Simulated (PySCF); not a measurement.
# RbLi (SMILES [Li][Rb]): M06-L/def2-TZVPP (core potential)

What is the energy change on altering one bond length of RbLi at M06-L/def2-TZVPP (core potential)? Input form: a Python script.

Program for the calculation: PySCF 2.14.0.

2 further runs of the same task are left out: 2 set aside as unsound or not needed.

### Step 1. The structure to begin with

RbLi has 2 atoms, charge 0, and is taken as a singlet. SMILES: `[Li][Rb]`. Geometry: relaxed at PBE0-D4/def2-TZVP.

Bond lengths: Li1–Rb2 3.553 Å.

### Step 2. The energy at M06-L/def2-TZVPP (core potential)

Input file calc.py:

```python
from pyscf import gto, dft

system = gto.M(
    atom=[
    ('Li', (-0.000000, 0.000000, -0.201360)),
    ('Rb', (0.000000, -0.000000, 3.351730)),
],
    max_memory=1860,
    basis='def2-tzvpp',
    verbose=4,
    spin=0,
    ecp={'Rb': 'def2-svp'},
)

calc0 = dft.RKS(system, xc='m06-l')
calc0.conv_tol = 1e-10
calc0.grids.level = 5
calc0.kernel()
if not calc0.converged:
    calc0 = calc0.newton().run(calc0.mo_coeff, calc0.mo_occ)

energy = calc0.e_tot
print('E = %.10f Eh' % energy)
```

Started as:

```
$ OMP_NUM_THREADS=1 python calc.py
```

What it wrote:

```text
PySCF version 2.14.0

[INPUT] num. atoms = 2
[INPUT] num. electrons = 12
[INPUT] charge = 0
[INPUT] spin (= nelec alpha-beta = 2S) = 0
[INPUT] symmetry False subgroup None
[INPUT] Mole.unit = angstrom
[INPUT] Symbol           X                Y                Z      unit          X                Y                Z       unit  Magmom
[INPUT]  1 Li     0.000000000000   0.000000000000  -0.201360000000 AA    0.000000000000   0.000000000000  -0.380515252442 Bohr   0.0
[INPUT]  2 Rb     0.000000000000   0.000000000000   3.351730000000 AA    0.000000000000   0.000000000000   6.333851743488 Bohr   0.0

nuclear repulsion = 4.02122791565651
number of shells = 23
number of NR pGTOs = 75
number of NR cGTOs = 59
basis = def2-tzvpp
ecp = {'Rb': 'def2-svp'}

******** <class 'pyscf.dft.rks.RKS'> ********
method = RKS
initial guess = minao
damping factor = 0
level_shift factor = 0
DIIS = <class 'pyscf.scf.diis.CDIIS'>
diis_start_cycle = 1
diis_space = 8
diis_damp = 0
SCF conv_tol = 1e-10
SCF conv_tol_grad = None
SCF max_cycles = 50
direct_scf = True
direct_scf_tol = 1e-13
XC library pyscf.dft.libxc version 7.0.0
    S. Lehtola, C. Steigemann, M. J.T. Oliveira, and M. A.L. Marques.,  SoftwareX 7, 1–5 (2018)
XC functionals = m06-l
    Y. Zhao and D. G. Truhlar.,  Theor. Chem. Acc. 120, 215 (2008)
radial grids:
    Treutler-Ahlrichs [JCP 102, 346 (1995); DOI:10.1063/1.469408] (M4) radial grids

becke partition: Becke, JCP 88, 2547 (1988); DOI:10.1063/1.454033
pruning grids: <function nwchem_prune>
grids dens level: 5
symmetrized grids: False
atomic radii adjust function: <function treutler_atomic_radii_adjust>
small_rho_cutoff = 0
Set gradient conv threshold to 1e-05
Initial guess from minao.
tot grids = 88904
init E= -28.9261113015245
  HOMO = -0.221205617854162  LUMO = -0.157600671214526  gap/eV = 1.73078
cycle= 1 E= -31.5341105186227  delta_E= -2.61  |g|= 0.326  |ddm|= 2.69
  HOMO = -0.08539427837964  LUMO = -0.0374577959749365  gap/eV = 1.30442
cycle= 2 E= -31.5546343348909  delta_E= -0.0205  |g|= 0.232  |ddm|= 2.22
  HOMO = -0.0895312887072475  LUMO = -0.0327248687572432  gap/eV = 1.54578
cycle= 3 E= -31.5870381239137  delta_E= -0.0324  |g|= 0.0386  |ddm|= 0.855
  HOMO = -0.0863704054654195  LUMO = -0.0270122177107202  gap/eV = 1.61522
cycle= 4 E= -31.5895697461149  delta_E= -0.00253  |g|= 0.0201  |ddm|= 0.295
  HOMO = -0.0875875809773627  LUMO = -0.0292868374243229  gap/eV = 1.58644
cycle= 5 E= -31.5898837598275  delta_E= -0.000314  |g|= 0.0055  |ddm|= 0.0866
  HOMO = -0.0879166107764437  LUMO = -0.0280950487269207  gap/eV = 1.62783
cycle= 6 E= -31.5898979200635  delta_E= -1.42e-05  |g|= 0.00454  |ddm|= 0.0456
  HOMO = -0.0874625960926552  LUMO = -0.0286235784843567  gap/eV = 1.60109
cycle= 7 E= -31.5899270996918  delta_E= -2.92e-05  |g|= 0.00128  |ddm|= 0.0207
  HOMO = -0.0874570047544658  LUMO = -0.0284109955887737  gap/eV = 1.60672
cycle= 8 E= -31.5899292632332  delta_E= -2.16e-06  |g|= 0.000535  |ddm|= 0.0122
  HOMO = -0.0873316858745146  LUMO = -0.0283417214073023  gap/eV = 1.60520
cycle= 9 E= -31.5899298569333  delta_E= -5.94e-07  |g|= 0.000176  |ddm|= 0.00842
  HOMO = -0.0873126023182316  LUMO = -0.0282905938580948  gap/eV = 1.60607
cycle= 10 E= -31.5899299070976  delta_E= -5.02e-08  |g|= 6.52e-05  |ddm|= 0.00412
  HOMO = -0.0873055479588556  LUMO = -0.0283040531430911  gap/eV = 1.60551
cycle= 11 E= -31.589929915311  delta_E= -8.21e-09  |g|= 1.16e-05  |ddm|= 0.000844
  HOMO = -0.0873063944250732  LUMO = -0.0283020253192632  gap/eV = 1.60559
cycle= 12 E= -31.5899299155269  delta_E= -2.16e-10  |g|= 3.6e-06  |ddm|= 0.000144
  HOMO = -0.0873064187634784  LUMO = -0.0283025739462395  gap/eV = 1.60558
cycle= 13 E= -31.5899299155404  delta_E= -1.35e-11  |g|= 6.6e-07  |ddm|= 2.5e-05
  HOMO = -0.0873066846520645  LUMO = -0.0283025841004472  gap/eV = 1.60558
Extra cycle  E= -31.5899299155404  delta_E= -2.13e-14  |g|= 5.55e-07  |ddm|= 5.19e-06
converged SCF energy = -31.5899299155404
E = -31.5899299155 Eh
```

Run time: 11 s. Hardware: 1 thread of AMD EPYC (Zen 3), shared host; peak memory 0.31 GiB.

### Step 3. The distorted shape at the same level

Input file job.py:

```python
from pyscf import gto, dft

mol = gto.M(
    atom=[
    ('Li', (-0.000000, 0.000000, -0.734370)),
    ('Rb', (0.000000, -0.000000, 3.351730)),
],
    max_memory=1860,
    spin=0,
    basis='def2-tzvpp',
    ecp={'Rb': 'def2-svp'},
    verbose=3,
)

ks = dft.RKS(mol)
ks.xc = 'm06-l'
ks.conv_tol = 1e-10
ks.grids.level = 5
ks.kernel()
if not ks.converged:
    ks = ks.newton().run(ks.mo_coeff, ks.mo_occ)

e_tot = ks.e_tot
print('E(%s) = %.9f' % ('M06-L', e_tot))
```

Started as:

```
$ OMP_NUM_THREADS=1 python job.py
```

What it wrote:

```text
converged SCF energy = -31.5870104401103
E(M06-L) = -31.587010440
```

Wall time 12 s (1 thread of AMD EPYC (Zen 3), shared host); peak memory 0.31 GiB.

### Step 4. Summary of results

Level: M06-L/def2-TZVPP (core potential).

```
                                                           quantity         value
                                          first shape: total energy  -31.58993 Eh
                                         first shape: dipole moment        7.10 D
                                           first shape: HOMO energy      -2.38 eV
                                           first shape: LUMO energy      -0.77 eV
                                         first shape: HOMO–LUMO gap       1.61 eV
                                      distorted shape: total energy  -31.58701 Eh
                                     distorted shape: dipole moment        8.31 D
                                       distorted shape: HOMO energy      -2.25 eV
                                       distorted shape: LUMO energy      -0.95 eV
                                     distorted shape: HOMO–LUMO gap       1.30 eV
energy change with the Li1–Rb2 bond stretched from 3.553 to 4.086 Å      0.079 eV
```

What this shows: With the Li1–Rb2 bond stretched from 3.553 to 4.086 Å the energy rises by 0.08 eV (1.8 kcal/mol). The first shape isn't relaxed at this level, so the change isn't measured from a minimum.
